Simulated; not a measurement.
# C₉H₂₀: single points with varied inputs, part 2 of 2

Gaussian basis; the settings change from run to run.

### 7 CAM-B3LYP/def2-SVP

This run has the search for lower states set to light.

Input file in.yaml:

```yaml
crystal:
  periodic: [false, false, false]
  atoms:
    - {symbol: C, position_ang: [-2.265113, -1.773237, -0.071814]}
    - {symbol: C, position_ang: [-0.817617, -1.360062, -0.292041]}
    - {symbol: C, position_ang: [-0.480946, 0.118225, -0.008539]}
    - {symbol: C, position_ang: [-1.093917, 0.534429, 1.330223]}
    - {symbol: C, position_ang: [-1.116326, 0.980160, -1.101623]}
    - {symbol: C, position_ang: [1.080620, 0.318584, 0.014897]}
    - {symbol: C, position_ang: [1.450741, 1.802920, -0.038461]}
    - {symbol: C, position_ang: [1.696738, -0.262643, 1.289716]}
    - {symbol: C, position_ang: [1.751769, -0.362942, -1.180190]}
    - {symbol: H, position_ang: [-2.409470, -2.811644, -0.379365]}
    - {symbol: H, position_ang: [-2.557246, -1.702321, 0.977717]}
    - {symbol: H, position_ang: [-2.963665, -1.166186, -0.652691]}
    - {symbol: H, position_ang: [-0.547584, -1.583804, -1.328190]}
    - {symbol: H, position_ang: [-0.184100, -2.000340, 0.329967]}
    - {symbol: H, position_ang: [-0.848465, -0.167050, 2.130462]}
    - {symbol: H, position_ang: [-0.754165, 1.525949, 1.636612]}
    - {symbol: H, position_ang: [-2.182242, 0.578914, 1.254411]}
    - {symbol: H, position_ang: [-2.178285, 0.746539, -1.202049]}
    - {symbol: H, position_ang: [-0.651985, 0.815158, -2.076739]}
    - {symbol: H, position_ang: [-1.044557, 2.044058, -0.868823]}
    - {symbol: H, position_ang: [0.951988, 2.383817, 0.740721]}
    - {symbol: H, position_ang: [2.527846, 1.916793, 0.110708]}
    - {symbol: H, position_ang: [1.206277, 2.250291, -1.003613]}
    - {symbol: H, position_ang: [1.399335, 0.298193, 2.177782]}
    - {symbol: H, position_ang: [2.787170, -0.216650, 1.224209]}
    - {symbol: H, position_ang: [1.424678, -1.309160, 1.444486]}
    - {symbol: H, position_ang: [2.811528, -0.095104, -1.206324]}
    - {symbol: H, position_ang: [1.692397, -1.450998, -1.119565]}
    - {symbol: H, position_ang: [1.314596, -0.051894, -2.131894]}
basis:
  gaussian: {orbitals: def2-SVP}
hamiltonian: {xc: {name: CAM-B3LYP}}
scf: {lower_state_search: light}
output: {forces: true}
```

Launch:

```sh
> dft run in.yaml --threads 4 --pin off --events-out ev --progress --plain --max-ram 66560MiB --backend cpu
```

The log of the run, cut to the lines that bear on the results:

```text
Functional definition: CAM-B3LYP
  name "CAM-B3LYP"
  cite "Yanai, Tew & Handy, Chem. Phys. Lett. 393, 51 (2004) doi:10.1016/j.cplett.2004.06.011"
  cite "Iikura, Tsuneda, Yanai & Hirao, J. Chem. Phys. 115, 3540 (2001) doi:10.1063/1.1383587"
  cite "Becke, Phys. Rev. A 38, 3098 (1988) doi:10.1103/PhysRevA.38.3098"
  cite "Lee, Yang & Parr, Phys. Rev. B 37, 785 (1988) doi:10.1103/PhysRevB.37.785"
  cite "Vosko, Wilk & Nusair, Can. J. Phys. 58, 1200 (1980) doi:10.1139/p80-159"
[...]
  # Exact exchange under (alpha + beta erf(omega r))/r, Becke's under what is left of 1/r.
[...]
2344 factors; integrals over basis functions are off by at most 1.5e-3 eV
668 factors; integrals over basis functions are off by at most 6.2e-6 eV
[...]
mean field -9647.02399988 eV, -354.5215930078 hartree, gradient 2.8e-5 eV, S^2 0.000000; 0 other end points of the search recorded, 0 dependent functions left out
[...]
Atom 19 at    -1.044557     2.044058    -0.868823 Å, force    -0.003527     0.249743     0.032487 eV/Å
Atom 20 at     0.951988     2.383817     0.740721 Å, force    -0.113556     0.144866     0.175626 eV/Å
Atom 21 at     2.527846     1.916793     0.110708 Å, force     0.249874     0.053453     0.028167 eV/Å
Atom 22 at     1.206277     2.250291    -1.003613 Å, force    -0.037635     0.125209    -0.214364 eV/Å
Atom 23 at     1.399335     0.298193     2.177782 Å, force    -0.043739     0.116742     0.218369 eV/Å
Atom 24 at     2.787170    -0.216650     1.224209 Å, force     0.256105     0.003103     0.009575 eV/Å
Atom 25 at     1.424678    -1.309160     1.444486 Å, force    -0.059072    -0.243744     0.045280 eV/Å
Atom 26 at     2.811528    -0.095104    -1.206324 Å, force     0.250770     0.045619    -0.023879 eV/Å
Atom 27 at     1.692397    -1.450998    -1.119565 Å, force     0.012326    -0.248152    -0.006628 eV/Å
Atom 28 at     1.314596    -0.051894    -2.131894 Å, force    -0.095978     0.062604    -0.227473 eV/Å
Dipole moment:    -0.001836    -0.010400     0.000861 e Å
```

Run time: 7 s. Hardware: 4 threads of AMD EPYC 7R13, shared host.

Largest force 0.272 eV/Å, dipole 0.05 D.

### 8 PBE/aug-pcseg-2

Options: relativity set to none, the search for lower states set to light.

in.yaml: that of step 7 with these lines changed.

```diff
@@ -33,5 +33,4 @@
 basis:
-  gaussian: {orbitals: def2-SVP}
-hamiltonian: {xc: {name: CAM-B3LYP}}
+  gaussian: {orbitals: aug-pcseg-2}
+hamiltonian: {xc: {name: PBE}, pseudopotentials: {relativity: none}}
 scf: {lower_state_search: light}
-output: {forces: true}
```

Launch:

```sh
> dft run in.yaml --threads 4 --pin off --events-out ev --progress --plain --max-ram 66560MiB --backend cuda --devices 0, --max-vram 37GiB
```

The log of the run:

```text
Functional definition: PBE
  name "PBE"
  cite "Perdew, Burke & Ernzerhof, Phys. Rev. Lett. 77, 3865 (1996) doi:10.1103/PhysRevLett.77.3865"
  parent pbe
  parameter kappa = 0.804
  parameter beta = 0.06672455060314922
  exchange = pbe_x(kappa = kappa, mu = beta*pi^2/3)
  correlation = pbe_c(beta = beta)
3060 factors; their error is unknown
mean field evaluation 1: about -9607.2637 eV, gradient 1.3e2 eV
mean field evaluation 2: about -9170.2491 eV, gradient 3.9e2 eV
mean field evaluation 4: about -9647.8472 eV, gradient 3.0e1 eV
mean field evaluation 8: about -9649.7806 eV, gradient 1.4e-1 eV
mean field evaluation 16: about -9649.6503 eV, gradient 2.4e-3 eV
mean field -9649.65027245 eV, -354.6181067448 hartree, gradient 2.7e-5 eV, S^2 0.000000; 0 other end points of the search recorded, 12 dependent functions left out
reference -9649.65037060 eV, -354.6181103514 hartree; 37, 37 occupied and 825, 825 virtual orbitals, 3060 factors
Total energy: -9649.65037060 eV, -354.6181103514 hartree
```

Wall time 8 s (1 × H100 (card shared with other runs) with 4 threads of AMD EPYC 7R13, shared host).

### 9 CAM-B3LYP/def2-SVPD

Set apart from the defaults: finite nuclei, a point charge of 1.00 e beside it, D3(BJ) with three-body dispersion.

in.yaml: that of step 8 with these lines changed.

```diff
@@ -33,4 +33,3 @@
 basis:
-  gaussian: {orbitals: aug-pcseg-2}
-hamiltonian: {xc: {name: PBE}, pseudopotentials: {relativity: none}}
-scf: {lower_state_search: light}
+  gaussian: {orbitals: def2-SVPD, nuclear_model: gaussian, point_charges: [{charge: 1.00, position_ang: [6.621, -0.683, -0.241]}]}
+hamiltonian: {xc: {name: CAM-B3LYP}, dispersion: d3bjatm}
```

Same command.

The log of the run, cut to the lines that bear on the results:

```text
Functional definition: CAM-B3LYP
  name "CAM-B3LYP"
  cite "Yanai, Tew & Handy, Chem. Phys. Lett. 393, 51 (2004) doi:10.1016/j.cplett.2004.06.011"
  cite "Iikura, Tsuneda, Yanai & Hirao, J. Chem. Phys. 115, 3540 (2001) doi:10.1063/1.1383587"
  cite "Becke, Phys. Rev. A 38, 3098 (1988) doi:10.1103/PhysRevA.38.3098"
  cite "Lee, Yang & Parr, Phys. Rev. B 37, 785 (1988) doi:10.1103/PhysRevB.37.785"
  cite "Vosko, Wilk & Nusair, Can. J. Phys. 58, 1200 (1980) doi:10.1139/p80-159"
[...]
  # Exact exchange under (alpha + beta erf(omega r))/r, Becke's under what is left of 1/r.
[...]
2801 factors; their error is unknown
1113 factors; integrals over basis functions are off by at most 1.2e-6 eV
[...]
mean field -9647.88243046 eV, -354.5531397500 hartree, gradient 7.0e-5 eV, S^2 0.000000; 0 other end points of the search recorded, 0 dependent functions left out
reference -9647.88260916 eV, -354.5531463170 hartree; 37, 37 occupied and 303, 303 virtual orbitals, 2801 factors
Total energy: -9648.52499241 eV, -354.5767534658 hartree
```

Wall time 3.8 s (1 × H100 (card shared with other runs) with 4 threads of AMD EPYC 7R13, shared host).

### 10 SVWN5/6-31++G**

Set apart from the defaults: coordinates scaled by 0.96, finite nuclei.

Input file in.yaml:

```yaml
crystal:
  periodic: [false, false, false]
  atoms:
    - {symbol: C, position_ang: [-2.174508, -1.702307, -0.068941]}
    - {symbol: C, position_ang: [-0.784912, -1.305659, -0.280359]}
    - {symbol: C, position_ang: [-0.461708, 0.113496, -0.008197]}
    - {symbol: C, position_ang: [-1.050161, 0.513052, 1.277014]}
    - {symbol: C, position_ang: [-1.071673, 0.940953, -1.057558]}
    - {symbol: C, position_ang: [1.037396, 0.305841, 0.014301]}
    - {symbol: C, position_ang: [1.392712, 1.730803, -0.036923]}
    - {symbol: C, position_ang: [1.628868, -0.252137, 1.238127]}
    - {symbol: C, position_ang: [1.681699, -0.348425, -1.132983]}
    - {symbol: H, position_ang: [-2.313091, -2.699178, -0.364190]}
    - {symbol: H, position_ang: [-2.454956, -1.634228, 0.938608]}
    - {symbol: H, position_ang: [-2.845119, -1.119538, -0.626583]}
    - {symbol: H, position_ang: [-0.525680, -1.520452, -1.275062]}
    - {symbol: H, position_ang: [-0.176736, -1.920326, 0.316768]}
    - {symbol: H, position_ang: [-0.814526, -0.160368, 2.045243]}
    - {symbol: H, position_ang: [-0.723998, 1.464911, 1.571148]}
    - {symbol: H, position_ang: [-2.094953, 0.555757, 1.204234]}
    - {symbol: H, position_ang: [-2.091154, 0.716677, -1.153968]}
    - {symbol: H, position_ang: [-0.625906, 0.782552, -1.993669]}
    - {symbol: H, position_ang: [-1.002774, 1.962296, -0.834071]}
    - {symbol: H, position_ang: [0.913909, 2.288464, 0.711092]}
    - {symbol: H, position_ang: [2.426732, 1.840121, 0.106280]}
    - {symbol: H, position_ang: [1.158026, 2.160279, -0.963469]}
    - {symbol: H, position_ang: [1.343362, 0.286266, 2.090671]}
    - {symbol: H, position_ang: [2.675683, -0.207984, 1.175241]}
    - {symbol: H, position_ang: [1.367691, -1.256794, 1.386706]}
    - {symbol: H, position_ang: [2.699067, -0.091300, -1.158071]}
    - {symbol: H, position_ang: [1.624701, -1.392958, -1.074783]}
    - {symbol: H, position_ang: [1.262012, -0.049819, -2.046618]}
basis:
  gaussian: {orbitals: "6-31++G**", nuclear_model: gaussian}
hamiltonian: {xc: {name: SVWN5}}
output: {forces: true}
```

Launched as before.

The log of the run, cut to the lines that bear on the results:

```text
Functional definition: SVWN5
  name "SVWN5"
  cite "Dirac, Proc. Camb. Phil. Soc. 26, 376 (1930) doi:10.1017/S0305004100016108"
  cite "Slater, Phys. Rev. 81, 385 (1951) doi:10.1103/PhysRev.81.385"
  cite "Vosko, Wilk & Nusair, Can. J. Phys. 58, 1200 (1980) doi:10.1139/p80-159"
[...]
2994 factors; their error is unknown
[...]
mean field -9567.65353836 eV, -351.6047823462 hartree, gradient 5.1e-5 eV, S^2 0.000000; 0 other end points of the search recorded, 0 dependent functions left out
[...]
reference -9567.65364113 eV, -351.6047861228 hartree; 37, 37 occupied and 254, 254 virtual orbitals, 2994 factors
Total energy: -9567.65364113 eV, -351.6047861228 hartree
Atom 0 at    -2.174508    -1.702307    -0.068941 Å, force     0.413057     0.053864    -0.066203 eV/Å
Atom 1 at    -0.784912    -1.305659    -0.280359 Å, force    -0.425311     0.401804     0.189870 eV/Å
[...]
Atom 19 at    -1.002774     1.962296    -0.834071 Å, force     0.104828     2.119792     0.419413 eV/Å
Atom 20 at     0.913909     2.288464     0.711092 Å, force    -0.973770     1.198164     1.542072 eV/Å
Atom 21 at     2.426732     1.840121     0.106280 Å, force     2.091447     0.274510     0.285834 eV/Å
Atom 22 at     1.158026     2.160279    -0.963469 Å, force    -0.462862     0.933864    -1.902247 eV/Å
Atom 23 at     1.343362     0.286266     2.090671 Å, force    -0.560162     1.083003     1.794336 eV/Å
Atom 24 at     2.675683    -0.207984     1.175241 Å, force     2.124354     0.067444    -0.081822 eV/Å
Atom 25 at     1.367691    -1.256794     1.386706 Å, force    -0.517425    -2.090675     0.347557 eV/Å
Atom 26 at     2.699067    -0.091300    -1.158071 Å, force     2.067576     0.492072    -0.090612 eV/Å
Atom 27 at     1.624701    -1.392958    -1.074783 Å, force    -0.084225    -2.166750     0.074212 eV/Å
Atom 28 at     1.262012    -0.049819    -2.046618 Å, force    -0.841817     0.592415    -1.923813 eV/Å
Dipole moment:    -0.000643    -0.020101    -0.001173 e Å
```

It took 4.2 s on 1 × H100 (card shared with other runs) with 4 threads of AMD EPYC 7R13, shared host.

Largest force 2.197 eV/Å, dipole 0.10 D.

### 11 All runs side by side

| level | charge | multiplicity | geometry | functions | energy (eV) | time |
| --- | --- | --- | --- | --- | --- | --- |
| revPBE/aug-pcseg-2 | 0 | 1 | relaxed | 874 | -9660.201 | 7 s |
| BLYP/aug-cc-pVDZ | 0 | 3 | scaled, point charge | 387 | -9647.480 | 50 s |
| RPBE/6-31++G** | 0 | 1 | relaxed, point charge | 291 | -9664.582 | 2.9 s |
| rPW86-PBE/ANO-RCC-VTZP | 0 | 1 | relaxed | 550 | -9691.471 | 68 s |
| wPBEh/def2-SVPD | 0 | 1 | shaken, point charge | 340 | -9637.143 | 14 s |
| CAM-B3LYP/def2-SVP | 0 | 1 | relaxed | 226 | -9647.024 | 7 s |
| PBE/aug-pcseg-2 | 0 | 1 | relaxed | 874 | -9649.650 | 8 s |
| CAM-B3LYP/def2-SVPD | 0 | 1 | relaxed, point charge | 340 | -9648.525 | 3.8 s |
| SVWN5/6-31++G** | 0 | 1 | scaled | 291 | -9567.654 | 4.2 s |

### 12 Results

This closing draws on all 2 parts.

```
                                         quantity                         value
                                             runs                             9
                                         quickest         RPBE/6-31++G**, 2.9 s
                                          slowest  rPW86-PBE/ANO-RCC-VTZP, 68 s
spread of total energies, same state and geometry                       44.4 eV
                  dipole, same state and geometry                0.05 to 0.07 D
```

What this shows: rPW86-PBE/ANO-RCC-VTZP took 23 times as long as RPBE/6-31++G**. The jobs differ in tasks and options as well as level. The totals spread over 44 eV; they can't be compared across methods or bases. At the PBE0-D4/def2-TZVP geometry and in the same state, runs without warnings or point charges leave forces up to 0.29 eV/Å (revPBE/aug-pcseg-2), against 2.2 eV/Å where the atoms were moved.
